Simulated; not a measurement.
# TiO2: the cell at several levels of theory

Aim: relax TiO2 in the database structure with PBE, r2SCAN and PBEsol and see how far the functionals disagree on the cell.

The runs shown are made with an electronic-structure code. PAW datasets, plane waves, zero pressure. Computed at 0 K without zero-point motion; spin polarisation is off.

## 1. The structure to begin with

Space group Pbcn (No. 60), orthorhombic; conventional cell a = 4.545 Å, b = 5.520 Å, c = 4.909 Å, 10.26 Å³ an atom. Near Ti stand 6 O at 1.88–2.09 Å; near O stand 3 Ti at 1.88–2.09 Å.

The structure in full:

```
CELL_PARAMETERS angstrom
4.54535 0.00000 0.00000
0.00000 5.51962 0.00000
0.00000 0.00000 4.90920
ATOMIC_POSITIONS crystal
Ti 0.50000 0.67299 0.75000
Ti 0.00000 0.82701 0.25000
Ti 0.50000 0.32701 0.25000
Ti 0.00000 0.17299 0.75000
O 0.72855 0.61828 0.08135
O 0.22855 0.88172 0.91865
O 0.77145 0.88172 0.58135
O 0.27145 0.61828 0.41865
O 0.72855 0.38172 0.58135
O 0.22855 0.11828 0.41865
O 0.77145 0.11828 0.08135
O 0.27145 0.38172 0.91865
```

## 2. Relaxation with PBE

File input.yaml:

```yaml
crystal:
  lattice:
    - [4.54534955, 0.0, 0.0]
    - [0.0, 5.51961944, 0.0]
    - [0.0, 0.0, 4.90919686]
  atoms:
    - { symbol: Ti, position: [0.5, 0.67299093, 0.75] }
    - { symbol: Ti, position: [0.0, 0.82700907, 0.25] }
    - { symbol: Ti, position: [0.5, 0.32700907, 0.25] }
    - { symbol: Ti, position: [0.0, 0.17299093, 0.75] }
    - { symbol: O, position: [0.72854938, 0.61827536, 0.08135092] }
    - { symbol: O, position: [0.22854938, 0.88172464, 0.91864908] }
    - { symbol: O, position: [0.77145062, 0.88172464, 0.58135092] }
    - { symbol: O, position: [0.27145062, 0.61827536, 0.41864908] }
    - { symbol: O, position: [0.72854938, 0.38172464, 0.58135092] }
    - { symbol: O, position: [0.22854938, 0.11827536, 0.41864908] }
    - { symbol: O, position: [0.77145062, 0.11827536, 0.08135092] }
    - { symbol: O, position: [0.27145062, 0.38172464, 0.91864908] }
kpoints:
  mp_grid: { grid: [6, 4, 6] }
hamiltonian:
  xc: pbe
scf:
  occupations: { method: fermi_dirac, width: 0.02 }
relax:
  f_tol: 0.005
  cell: {}
```

Log:

```text
Engine: dft, x86_64-unknown-linux-gnu
Pseudopotentials: kind: paw
Pseudopotential: Ti, paw, valence charge 12, recommended cutoff 420 eV (normal), Ti.paw
Pseudopotential: O, paw, valence charge 6, recommended cutoff 420 eV (normal), O.paw
Functional definition: PBE
  parameter kappa = 0.804
  parameter beta = 0.06672455060314922
  exchange = pbe_x(kappa = kappa, mu = beta*pi^2/3)
  correlation = pbe_c(beta = beta)
Crystal: 12 atoms, lattice volume = 123.165 Å³
Basis set: ecut = 420 eV, 2417 PW (Γ), exchange–correlation on 64×80×72 points (8 copies of the dense FFT grid, shifted against one another)
Bands: 60, of which v1, the nominal top of the filled ones, is band 48 counted from 1 (47 counted from 0)
Symmetry: 8 space group operations
Space group: Pbcn (ITA 60), of the structure as read, at distance tolerance 5.0e-5 Å
k-points: 48 of 144
Non-local potential: Ti, projectors of the file, l = 0: 3, l = 1: 2, l = 2: 3, l = 3: 1
Non-local potential: O, projectors of the file, l = 0: 2, l = 1: 2, l = 2: 1
PAW form: soft (Blöchl's): semilocal exchange-correlation on the pseudo side does not see the compensation charge
PAW one-centre angular grid: Ti, 590 points (default); XC on 64 Gauss nodes
PAW one-centre angular grid: O, 110 points (default); XC on 64 Gauss nodes
Initial density: superposition of atomic densities (neutral atoms: chi_scale 0, normalization atom), corrected by the library's trained network
Initial wavefunctions: pseudopotential atomic-orbital guess
Functional: x = pbe(κ = 0.804, μ = 0.2195149727645171), c = pbe(β = 0.06672455060314922)
SCF iter   1: F=—  HF=-14554.633920 eV  |F-HF|=—  |Δ(HF+E_count)|=         —  Δρ=3.89e-3  dr2=6.26e-3  ethr=1.77e-3  ⟨swp⟩=5.1  Hψ=10901  notcnv=0
preconditioner: auto → Resta (q_TF=auto, 2.617 Å⁻¹)  ε∞=8.9  [insulator: Δε(μ)=2.601 eV  Ē_g=9.511 eV  σ=0.020 eV  W_gap=1.00  n_scr=34 (ndim 8)  ℏωp=26.8 eV  f_vac=0.016  D(μ)=0.00/eV (n_scr^D=0)  ε∞_Penn≈8.9]
SCF iter   2: F=—  HF=-14554.634957 eV  |F-HF|=—  |Δ(HF+E_count)|=   1.04e-3  Δρ=2.09e-3  dr2=2.00e-3  ethr=6.53e-6  ⟨swp⟩=2.5  Hψ=5123  notcnv=0  defer=192
SCF iter   3: F=—  HF=-14554.636006 eV  |F-HF|=—  |Δ(HF+E_count)|=   1.05e-3  Δρ=1.10e-3  dr2=6.81e-4  ethr=2.08e-6  ⟨swp⟩=2.0  Hψ=4224  notcnv=0  defer=192
SCF iter   4: F=—  HF=-14554.636528 eV  |F-HF|=—  |Δ(HF+E_count)|=   5.23e-4  Δρ=1.47e-4  dr2=1.29e-5  ethr=7.09e-7  ⟨swp⟩=2.0  Hψ=3782  notcnv=0  defer=192
SCF iter   5: F=—  HF=-14554.636107 eV  |F-HF|=—  |Δ(HF+E_count)|=   4.21e-4  Δρ=3.89e-5  dr2=1.19e-6  ethr=1.35e-8  ⟨swp⟩=2.0  Hψ=4592  notcnv=0  defer=192
SCF iter   6: F=-14554.636108 eV  HF=-14554.636108 eV  |F-HF|=5.65e-8  |Δ(HF+E_count)|=   6.98e-7  Δρ=9.25e-6  dr2=9.17e-8  ethr=1.04e-10  ⟨swp⟩=2.8  Hψ=11382  notcnv=0
SCF 1 converged in 6 iterations: F = -14554.636108 eV  dr2 = 9.17e-8
relax step   1: F+E_penalty+E_count = -14554.63610774 eV  Δ(F+E_penalty+E_count) = +0.000e0 eV  max|allowed force component| = 1.157e-1 eV/Å  Δτ_max = 0.0000 Å  P = +4.079 GPa  Ω = 123.165 Å³  (6 SCF iters, dr2 threshold 1.00e-7 eV, accepted)
Crystal: 12 atoms, lattice volume = 124.833 Å³
Basis set: ecut = 420 eV, 2449 PW (Γ), exchange–correlation on 64×80×72 points (8 copies of the dense FFT grid, shifted against one another)
Initial density: handed on by an earlier stage of this run
Initial wavefunctions: those handed on with the density
iter 1 solved again at ethr=8.42e-6 eV; its pass at ethr=3.10e-3 eV (dr2=8.09e-3 eV) is discarded
SCF iter   1: F=—  HF=-14554.657100 eV  |F-HF|=—  |Δ(HF+E_count)|=         —  Δρ=2.80e-3  dr2=8.40e-3  ethr=8.42e-6  ⟨swp⟩=1.1  Hψ=13221  notcnv=0
preconditioner: auto → Resta (q_TF=auto, 2.611 Å⁻¹)  ε∞=8.9  [insulator: Δε(μ)=2.563 eV  Ē_g=9.431 eV  σ=0.020 eV  W_gap=1.00  n_scr=34 (ndim 8)  ℏωp=26.6 eV  f_vac=0.020  D(μ)=0.00/eV (n_scr^D=0)  ε∞_Penn≈8.9]
SCF iter   2: F=—  HF=-14554.656234 eV  |F-HF|=—  |Δ(HF+E_count)|=   8.66e-4  Δρ=1.44e-3  dr2=2.69e-3  ethr=8.42e-6  ⟨swp⟩=2.0  Hψ=4992  notcnv=0
SCF iter   3: F=—  HF=-14554.656228 eV  |F-HF|=—  |Δ(HF+E_count)|=   6.09e-6  Δρ=5.64e-4  dr2=4.60e-4  ethr=2.80e-6  ⟨swp⟩=2.0  Hψ=4582  notcnv=0
SCF iter   4: F=—  HF=-14554.655620 eV  |F-HF|=—  |Δ(HF+E_count)|=   6.08e-4  Δρ=1.68e-4  dr2=5.19e-5  ethr=4.79e-7  ⟨swp⟩=2.6  Hψ=4418  notcnv=0
SCF iter   5: F=—  HF=-14554.655634 eV  |F-HF|=—  |Δ(HF+E_count)|=   1.40e-5  Δρ=4.10e-5  dr2=2.15e-6  ethr=5.41e-8  ⟨swp⟩=2.0  Hψ=4145  notcnv=0
SCF iter   6: F=-14554.655637 eV  HF=-14554.655637 eV  |F-HF|=7.70e-8  |Δ(HF+E_count)|=   2.74e-6  Δρ=9.85e-6  dr2=1.53e-7  ethr=1.25e-9  ⟨swp⟩=4.0  Hψ=9164  notcnv=0
SCF 2 converged in 6 iterations: F = -14554.655637 eV  dr2 = 1.53e-7
relax step   2: F+E_penalty+E_count = -14554.65563680 eV  Δ(F+E_penalty+E_count) = -1.953e-2 eV  max|allowed force component| = 1.265e-1 eV/Å  Δτ_max = 0.0059 Å  P = +0.954 GPa  Ω = 124.833 Å³  energy of the carried Pulay correction = -7.777e-3 eV  (6 SCF iters, dr2 threshold 1.20e-6 eV, accepted)
Crystal: 12 atoms, lattice volume = 125.446 Å³
Basis set: ecut = 420 eV, 2453 PW (Γ), exchange–correlation on 64×80×72 points (8 copies of the dense FFT grid, shifted against one another)
iter 1 solved again at ethr=1.69e-6 eV; its pass at ethr=3.10e-3 eV (dr2=1.62e-3 eV) is discarded
SCF iter   1: F=—  HF=-14554.656783 eV  |F-HF|=—  |Δ(HF+E_count)|=         —  Δρ=1.17e-3  dr2=1.57e-3  ethr=1.69e-6  ⟨swp⟩=2.3  Hψ=13143  notcnv=0
preconditioner: auto → Resta (q_TF=auto, 2.609 Å⁻¹)  ε∞=8.9  [insulator: Δε(μ)=2.564 eV  Ē_g=9.414 eV  σ=0.020 eV  W_gap=1.00  n_scr=34 (ndim 8)  ℏωp=26.5 eV  f_vac=0.019  D(μ)=0.00/eV (n_scr^D=0)  ε∞_Penn≈8.9]
SCF iter   2: F=—  HF=-14554.657004 eV  |F-HF|=—  |Δ(HF+E_count)|=   2.21e-4  Δρ=6.44e-4  dr2=5.26e-4  ethr=1.63e-6  ⟨swp⟩=2.0  Hψ=4416  notcnv=0
SCF iter   3: F=—  HF=-14554.656688 eV  |F-HF|=—  |Δ(HF+E_count)|=   3.16e-4  Δρ=2.76e-4  dr2=1.13e-4  ethr=5.48e-7  ⟨swp⟩=2.0  Hψ=3601  notcnv=0
SCF iter   4: F=—  HF=-14554.656664 eV  |F-HF|=—  |Δ(HF+E_count)|=   2.43e-5  Δρ=6.71e-5  dr2=9.33e-6  ethr=1.18e-7  ⟨swp⟩=2.0  Hψ=4032  notcnv=0
SCF iter   5: F=-14554.656664 eV  HF=-14554.656664 eV  |F-HF|=4.07e-7  |Δ(HF+E_count)|=   2.59e-8  Δρ=1.88e-5  dr2=5.57e-7  ethr=1.25e-9  ⟨swp⟩=3.0  Hψ=9811  notcnv=0
SCF 3 converged in 5 iterations: F = -14554.656664 eV  dr2 = 5.57e-7
relax step   3: F+E_penalty+E_count = -14554.65666399 eV  Δ(F+E_penalty+E_count) = -1.027e-3 eV  max|allowed force component| = 1.116e-1 eV/Å  Δτ_max = 0.0031 Å  P = -0.123 GPa  Ω = 125.446 Å³  energy of the carried Pulay correction = -1.061e-2 eV  (5 SCF iters, dr2 threshold 1.20e-6 eV, accepted)
[... 11 lines left out ...]
relax step   4: F+E_penalty+E_count = -14554.65604326 eV  Δ(F+E_penalty+E_count) = +6.207e-4 eV  max|allowed force component| = 1.091e-1 eV/Å  Δτ_max = 0.0327 Å  P = +0.766 GPa  Ω = 125.461 Å³  energy of the carried Pulay correction = -1.068e-2 eV  (6 SCF iters, dr2 threshold 7.78e-7 eV, rejected (line search))
[... 13 lines left out ...]
relax step   5: F+E_penalty+E_count = -14554.66123076 eV  Δ(F+E_penalty+E_count) = -4.567e-3 eV  max|allowed force component| = 2.206e-2 eV/Å  Δτ_max = 0.0159 Å  P = -0.031 GPa  Ω = 125.545 Å³  energy of the carried Pulay correction = -1.107e-2 eV  (9 SCF iters, accepted)
[... 10 lines left out ...]
relax step   6: F+E_penalty+E_count = -14554.66144323 eV  Δ(F+E_penalty+E_count) = -2.125e-4 eV  max|allowed force component| = 3.730e-3 eV/Å  Δτ_max = 0.0050 Å  P = -0.005 GPa  Ω = 125.547 Å³  energy of the carried Pulay correction = -1.107e-2 eV  (6 SCF iters, dr2 threshold 3.04e-8 eV, accepted)
[... 10 lines left out ...]
relax step   7: F+E_penalty+E_count = -14554.67376127 eV  Δ(F+E_penalty+E_count) = -1.232e-2 eV  max|allowed force component| = 3.494e-3 eV/Å  Δτ_max = 0.0000 Å  P = +0.171 GPa  Ω = 125.547 Å³  stress off target by 2.02e-1 GPa  SCF on the basis re-selected at this cell (its energy is not comparable with the rows above)  (6 SCF iters)
[... 10 lines left out ...]
relax step   8: F+E_penalty+E_count = -14554.67333872 eV  Δ(F+E_penalty+E_count) = +4.226e-4 eV  max|allowed force component| = 3.771e-4 eV/Å  Δτ_max = 0.0006 Å  P = +0.005 GPa  Ω = 125.655 Å³  energy of the carried Pulay correction = -4.987e-4 eV  (5 SCF iters, dr2 threshold 1.02e-7 eV, accepted)
iter 1 solved again at ethr=2.08e-8 eV; its pass at ethr=3.10e-3 eV (dr2=2.00e-5 eV) is discarded
SCF iter   1: F=—  HF=-14554.673471 eV  |F-HF|=—  |Δ(HF+E_count)|=         —  Δρ=3.39e-5  dr2=5.32e-8  ethr=2.08e-8  ⟨swp⟩=3.8  Hψ=18441  notcnv=0
preconditioner: auto → Resta (q_TF=auto, 2.609 Å⁻¹)  ε∞=8.9  [insulator: Δε(μ)=2.621 eV  Ē_g=9.447 eV  σ=0.020 eV  W_gap=1.00  n_scr=34 (ndim 8)  ℏωp=26.5 eV  f_vac=0.017  D(μ)=0.00/eV (n_scr^D=0)  ε∞_Penn≈8.9]
SCF iter   2: F=—  HF=-14554.673767 eV  |F-HF|=—  |Δ(HF+E_count)|=   2.96e-4  Δρ=1.73e-5  dr2=2.36e-8  ethr=5.54e-11  ⟨swp⟩=2.8  Hψ=5462  notcnv=0
SCF iter   3: F=—  HF=-14554.673770 eV  |F-HF|=—  |Δ(HF+E_count)|=   3.44e-6  Δρ=6.44e-6  dr2=9.88e-9  ethr=2.46e-11  ⟨swp⟩=2.0  Hψ=3915  notcnv=0
SCF iter   4: F=—  HF=-14554.673771 eV  |F-HF|=—  |Δ(HF+E_count)|=   4.73e-7  Δρ=7.88e-7  dr2=9.73e-10  ethr=1.03e-11  ⟨swp⟩=2.0  Hψ=3757  notcnv=0
SCF iter   5: F=—  HF=-14554.673771 eV  |F-HF|=—  |Δ(HF+E_count)|=   1.11e-9  Δρ=3.81e-7  dr2=1.47e-10  ethr=1.01e-12  ⟨swp⟩=2.0  Hψ=3749  notcnv=0
SCF iter   6: F=-14554.673771 eV  HF=-14554.673771 eV  |F-HF|=5.46e-12  |Δ(HF+E_count)|=   1.27e-9  Δρ=9.44e-8  dr2=4.76e-12  ethr=1.00e-12  ⟨swp⟩=4.1  Hψ=9209  notcnv=0
SCF 9 converged in 6 iterations: F = -14554.673771 eV  dr2 = 4.76e-12
relax step   9: F+E_penalty+E_count = -14554.67377056 eV  Δ(F+E_penalty+E_count) = -4.318e-4 eV  max|allowed force component| = 3.807e-4 eV/Å  Δτ_max = 0.0000 Å  P = +0.008 GPa  Ω = 125.655 Å³  stress off target by 2.10e-2 GPa  SCF on the basis re-selected at this cell (its energy is not comparable with the rows above)  (6 SCF iters)
basis re-selected at this cell: Δ(F+E_penalty+E_count) = -4.318e-4 eV, ΔP = +0.003 GPa vs the last step (what re-selecting the basis moved, of the pressure what is left beyond the Pulay correction that the steps carried, after the strain that the cell walked since its last selection, with what the two solves' SCF thresholds leave and, on support functions, any second-order correction that the steps lacked; it is no measure of the basis error at this ecutwfc). This SCF's stress stands 2.10e-2 GPa from its target on what of the cell is left free (relax.cell.stress_tol is 5.00e-2 GPa) and its largest allowed force component is 3.81e-4 eV/Å (relax.f_tol is 5.00e-3 eV/Å): within both
SCF converged after 6 iterations
Free energy (F): -14554.673771 eV
Harris-Foulkes:  -14554.673771 eV  (|F-HF|=5.46e-12)
Internal energy: -14554.673771 eV  (E = F + TS)
E sigma→0 (E₀):  -14554.673771 eV
Fermi energy:    9.972401 eV
--- Per-component energies (eV) ---
  E_band       = -781.225818
  E_kinetic    = 2489.080962
  E_local      = -6054.424650  (includes V_loc(G=0)·N_el)
  E_nonlocal   = 393.843590
  E_hartree    = 2293.984795
  E_xc         = -984.212066
  E_vxc        = -1246.359773  (∫ρ·V_xc dr)
  E_paw        = -5443.743771  (= ΣΔE_a)
  E_vpaw       = -951.355402  (= ΣTr[D̂ρ^β])
  E_aug_tail   = 0.019878  (compensation charges beyond the density's cutoff)
  E_ewald      = -7249.222509
  E_smearing   = -0.000000  (= −TS)
  E_closure    = -0.000000  (closes the sum)
  Σ components = -14554.673771   (vs F -14554.673771, Δ=0.00e0)
--- Forces (eV/Å), atoms counted from 1 ---
  atom   1  Ti     0.00000000    -0.00026675     0.00000000
  atom   2  Ti     0.00000000     0.00026675    -0.00000000
  atom   3  Ti     0.00000000     0.00026675     0.00000000
  atom   4  Ti     0.00000000    -0.00026675     0.00000000
  atom   5  O     -0.00014284     0.00005408    -0.00038073
  atom   6  O     -0.00014284    -0.00005408     0.00038073
  atom   7  O      0.00014284    -0.00005408    -0.00038073
  atom   8  O      0.00014284     0.00005408     0.00038073
  atom   9  O     -0.00014284    -0.00005408    -0.00038073
  atom  10  O     -0.00014284     0.00005408     0.00038073
  atom  11  O      0.00014284     0.00005408    -0.00038073
  atom  12  O      0.00014284    -0.00005408     0.00038073
  max |Σ_I F_I| component: 6.51e-18 eV/Å
--- Stress (GPa, compression-positive) ---
        0.003042       0.000000       0.000000
        0.000000       0.020952       0.000000
        0.000000       0.000000      -0.000952
  P = ⅓ Tr σ = 0.0077 GPa (0.077 kbar)
--- Band table (eV; the first three rows and the last of 48) ---
  k-point 0: bands = ["-47.7249", "-47.7044", "-47.6999", "-47.6936", "-24.1489", "-24.0813", "-24.0489", "-23.9917", "-23.9909", "-23.9888", "-23.9683", "-23.9414", "-23.9047", "-23.8838", "-23.8736", "-23.8639", "-9.0357", "-7.8495", "-7.7430", "-7.5542", "-7.5005", "-7.4499", "-7.3082", "-7.2131", "3.7707", "3.9103", "4.3821", "4.3969", "4.7929", "4.8970", "5.0241", "5.3394", "5.6277", "5.6871", "6.2071", "6.2898", "6.3574", "6.4750", "6.5269", "6.9675", "7.1289", "7.1326", "7.7970", "8.0666", "8.1725", "8.2441", "8.6585", "8.6656", "11.3338", "11.3441", "11.4673", "11.5024", "11.5891", "11.9627", "12.2349", "12.3776", "12.4542", "12.6669", "13.0714", "13.3233"]
  k-point 1: bands = ["-47.7228", "-47.7041", "-47.7002", "-47.6957", "-24.1330", "-24.0955", "-24.0421", "-24.0389", "-23.9697", "-23.9674", "-23.9473", "-23.9352", "-23.9080", "-23.8944", "-23.8888", "-23.8681", "-8.9416", "-7.8574", "-7.7623", "-7.6320", "-7.4264", "-7.4155", "-7.3861", "-7.2438", "3.8691", "4.1390", "4.3413", "4.3912", "4.4126", "4.9352", "5.1432", "5.2496", "5.5962", "5.7120", "6.1484", "6.3870", "6.3921", "6.6662", "6.6964", "6.7083", "7.0223", "7.5286", "7.6508", "7.8491", "7.9574", "8.3112", "8.5482", "8.6278", "11.4105", "11.4442", "11.4522", "11.5129", "11.7233", "11.8906", "12.3129", "12.3234", "12.5730", "12.7356", "13.0093", "13.3476"]
  k-point 2: bands = ["-47.7171", "-47.7033", "-47.7015", "-47.7010", "-24.1122", "-24.0895", "-24.0853", "-24.0146", "-23.9727", "-23.9402", "-23.9309", "-23.9249", "-23.9185", "-23.9146", "-23.9104", "-23.8791", "-8.6810", "-7.9875", "-7.7837", "-7.7163", "-7.4789", "-7.3572", "-7.3559", "-7.3258", "4.0010", "4.0076", "4.4396", "4.4673", "4.7458", "4.7723", "5.0521", "5.2242", "5.5083", "5.8537", "6.0874", "6.1969", "6.4725", "6.6578", "6.8333", "6.8615", "6.9363", "7.2446", "7.5448", "7.7661", "7.9504", "8.3727", "8.4195", "8.5047", "11.3474", "11.3925", "11.5838", "11.6362", "12.0403", "12.0474", "12.2691", "12.4353", "12.6695", "12.7979", "12.8857", "13.3019"]
  k-point 47: bands = ["-47.7056", "-47.7056", "-47.7056", "-47.7056", "-24.1051", "-24.1051", "-24.1051", "-24.1051", "-23.9303", "-23.9303", "-23.9303", "-23.9303", "-23.8895", "-23.8895", "-23.8895", "-23.8895", "-7.9853", "-7.9853", "-7.9853", "-7.9853", "-7.4523", "-7.4523", "-7.4523", "-7.4523", "4.3300", "4.3300", "4.3300", "4.3300", "4.8726", "4.8726", "4.8726", "4.8726", "5.9944", "5.9944", "5.9944", "5.9944", "6.9002", "6.9002", "6.9002", "6.9002", "7.4209", "7.4209", "7.4209", "7.4209", "7.8857", "7.8857", "7.8857", "7.8857", "11.6905", "11.6905", "11.6905", "11.6905", "12.1345", "12.1345", "12.1345", "12.1345", "12.5403", "12.5403", "12.5403", "12.5403"]
--- Relaxed structure (7 steps of the walk, 6 accepted, 2 SCFs on fresh bases) ---
  F+E_penalty+E_count = -14554.67377056 eV   max|allowed force component| = 3.807e-4 eV/Å   (the final SCF, on the basis selected at the relaxed cell)
  cell:  # Å, volume = 125.6545 Å³
    - [4.579213531391271, 0.0, 0.0]
    - [0.0, 5.5734717130403, 0.0]
    - [0.0, 0.0, 4.923357371505463]
  atoms:
    - { symbol: Ti, position: [0.5, 0.6774333784899152, 0.75] }
    - { symbol: Ti, position: [-1.9877498979249843e-21, 0.8225666215100846, 0.25] }
    - { symbol: Ti, position: [0.5, 0.3225666215100848, 0.25] }
    - { symbol: Ti, position: [-1.9877498979249843e-21, 0.17743337848991517, 0.75] }
    - { symbol: O, position: [0.7288753524387271, 0.6195076566438371, 0.08096265019949264] }
    - { symbol: O, position: [0.2288753524387271, 0.8804923433561629, 0.9190373498005072] }
    - { symbol: O, position: [0.7711246475612729, 0.8804923433561629, 0.5809626501994926] }
    - { symbol: O, position: [0.27112464756127297, 0.6195076566438371, 0.4190373498005074] }
    - { symbol: O, position: [0.7288753524387271, 0.3804923433561629, 0.5809626501994926] }
    - { symbol: O, position: [0.2288753524387271, 0.1195076566438371, 0.4190373498005074] }
    - { symbol: O, position: [0.7711246475612729, 0.1195076566438371, 0.08096265019949264] }
    - { symbol: O, position: [0.27112464756127297, 0.3804923433561629, 0.9190373498005072] }
```

Run time: 14 s. Hardware: 1 × NVIDIA H100 80GB HBM3 with 2 threads of AMD EPYC 7R13 (Zen 3), shared host; peak host memory 1.2 GiB.

Ionic steps:

```tsv
step	energy change (meV/atom)	largest force (eV/Å)	pressure (GPa)	volume (Å³/atom)
1	0.0	0.1157	4.08	10.264
2	-1.6	0.1265	0.95	10.403
3	-1.7	0.1116	-0.12	10.454
4*	-1.7	0.1091	0.77	10.455
5	-2.1	0.0221	-0.03	10.462
6	-2.1	0.0037	0.00	10.462
7	-3.1	0.0035	0.17	10.462
8	-3.1	0.0004	0.00	10.471
9	-3.1	0.0004	0.01	10.471
```

A star marks a trial step that the optimiser took back.

Step 7 solves the same cell on a plane-wave basis chosen anew, so the energy can jump there without a move.

The table lists every geometry solved, with passes on a fresh basis, whose energies don't compare exactly with the rows above.

|  | before | after | change |
| --- | --- | --- | --- |
| a (Å) | 4.545 | 4.579 | +0.75 % |
| b (Å) | 5.520 | 5.573 | +0.98 % |
| c (Å) | 4.909 | 4.923 | +0.29 % |
| volume (Å³/atom) | 10.264 | 10.471 | +2.02 % |
| shortest distance (Å) | 1.880 | 1.875 | -0.29 % |
| space group | Pbcn | Pbcn | same |

(Continued in part 2 of 3.)
